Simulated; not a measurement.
# Molecular dynamics of Gd4Ag3Se8

Input:

```yaml
accuracy: low
crystal:
  lattice:
    - [5.830921, 0.0, 0.0]
    - [0.0, 5.830921, 0.0]
    - [0.0, 0.0, 12.555163]
  atoms:
    - { symbol: Gd, position: [0.0, 0.0, 0.4967165], spin: 7.0 }
    - { symbol: Gd, position: [0.5, 0.0, 0.2467165], spin: 7.0 }
    - { symbol: Ag, position: [0.0, 0.5, 0.2168675] }
    - { symbol: Se, position: [0.0, 0.0, 0.2628685] }
    - { symbol: Se, position: [0.5, 0.0, 0.0128685] }
    - { symbol: Se, position: [0.0, 0.0, 0.7335476] }
    - { symbol: Se, position: [0.5, 0.0, 0.4835476] }
    - { symbol: Gd, position: [0.5, 0.5, 0.9967165], spin: 7.0 }
    - { symbol: Gd, position: [0.0, 0.5, 0.7467165], spin: 7.0 }
    - { symbol: Ag, position: [0.5, 0.5, 0.4668675] }
    - { symbol: Ag, position: [0.5, 0.0, 0.7168675] }
    - { symbol: Se, position: [0.5, 0.5, 0.7628685] }
    - { symbol: Se, position: [0.0, 0.5, 0.5128685] }
    - { symbol: Se, position: [0.5, 0.5, 0.2335476] }
    - { symbol: Se, position: [0.0, 0.5, 0.9835476] }
magnetization:
  spin_polarized: true
basis:
  ecutwfc: 420.0
kpoints:
  mp_grid: { grid: [2, 2, 1] }
hamiltonian:
  xc: pbe
  dispersion: d3bj
scf:
  occupations: { method: fermi_dirac, width: 0.05 }
  lower_state_search: "off"
md:
  timestep: 3
  n_steps: 120
  ensemble: nvt_nose_hoover
  temperature: 1500.0
  initial_velocities: maxwell_boltzmann
  seed: 466078
  nose_hoover: { tau: 50.0, chain_length: 5 }
```

Launched with:

```bash
$ dft run input.yaml --threads 4 --pin off --max-ram 10240MiB --backend cpu --events-out ev --progress --plain --runs-dir out
```

It starts from an unrelaxed structure (largest force component 0.68 eV/Å).

Output, in part (step lines):

```
md step     0: t =     0.00 fs  T =  1500.0 K  F+E_penalty+E_count = -103876.81163619 eV  E_kin = 2.714460 eV  conserved = -103874.09717621 eV  (34 SCF iters)
[... lines left out ...]
```

The steps, from the saved trajectory:

| time (fs) | T (K) | potential energy less start (eV) | conserved less start (meV/atom) |
| --- | --- | --- | --- |
| 0.0 | 1500 | 0.000 | 0.00 |
| 12.0 | 1458 | 0.076 | -0.02 |
| 24.0 | 1284 | 0.402 | -0.01 |
| 36.0 | 1028 | 0.914 | 0.05 |
| 48.0 | 850 | 1.349 | 0.13 |
| 60.0 | 918 | 1.445 | 0.11 |
| 72.0 | 1229 | 1.269 | 0.04 |
| 84.0 | 1558 | 1.115 | 0.02 |
| 96.0 | 1671 | 1.174 | 0.03 |
| 108.0 | 1551 | 1.492 | 0.05 |
| 120.0 | 1300 | 1.998 | 0.13 |
| 132.0 | 1119 | 2.391 | 0.22 |
| 144.0 | 1180 | 2.393 | 0.18 |
| 156.0 | 1417 | 2.139 | 0.11 |
| 168.0 | 1660 | 1.920 | 0.09 |
| 180.0 | 1785 | 1.895 | 0.07 |
| 192.0 | 1724 | 2.140 | 0.07 |
| 204.0 | 1499 | 2.626 | 0.14 |
| 216.0 | 1319 | 3.023 | 0.27 |
| 228.0 | 1442 | 2.908 | 0.23 |
| 240.0 | 1800 | 2.429 | 0.11 |
| 252.0 | 2121 | 2.035 | 0.10 |
| 264.0 | 2257 | 1.875 | 0.13 |
| 276.0 | 2147 | 1.922 | 0.12 |
| 288.0 | 1772 | 2.160 | 0.10 |
| 300.0 | 1284 | 2.535 | 0.13 |
| 312.0 | 936 | 2.840 | 0.19 |
| 324.0 | 841 | 2.862 | 0.18 |
| 336.0 | 924 | 2.659 | 0.11 |
| 348.0 | 1054 | 2.448 | 0.09 |
| 360.0 | 1159 | 2.352 | 0.09 |

All steps were run. The conserved energy stayed within 0.28 meV per atom of its start (net change 0.087 meV per atom), so the integration is sound. A run of 0.36 ps of so small a system gives no equilibrium averages. Limits of this set-up: coarse k mesh, low accuracy level.

Mean squared displacements from the first frame to the last, about the centre of mass: Gd 0.59 Å², Ag 3.19 Å², Se 0.90 Å².

Last frame:

```xyz
15
Lattice="5.8309 0.0000 0.0000 0.0000 5.8309 0.0000 0.0000 0.0000 12.5552" Properties=species:S:1:pos:R:3
Gd -0.591 -0.034 6.034
Gd 2.095 -0.346 2.650
Ag -1.646 3.138 4.315
Se -0.759 -0.664 2.694
Se 3.865 0.048 0.142
Se 0.844 0.274 8.513
Se 2.426 -0.211 5.284
Gd 3.403 3.076 12.338
Gd 0.819 3.054 9.477
Ag 2.505 2.642 6.756
Ag 4.353 0.612 9.898
Se 3.606 3.803 9.398
Se -0.382 2.912 6.402
Se 2.546 2.574 2.491
Se 0.571 2.321 11.935
```

The run took 25 min on 4 threads of Arm Neoverse V2, on a shared host, peak memory 1.7 GiB.
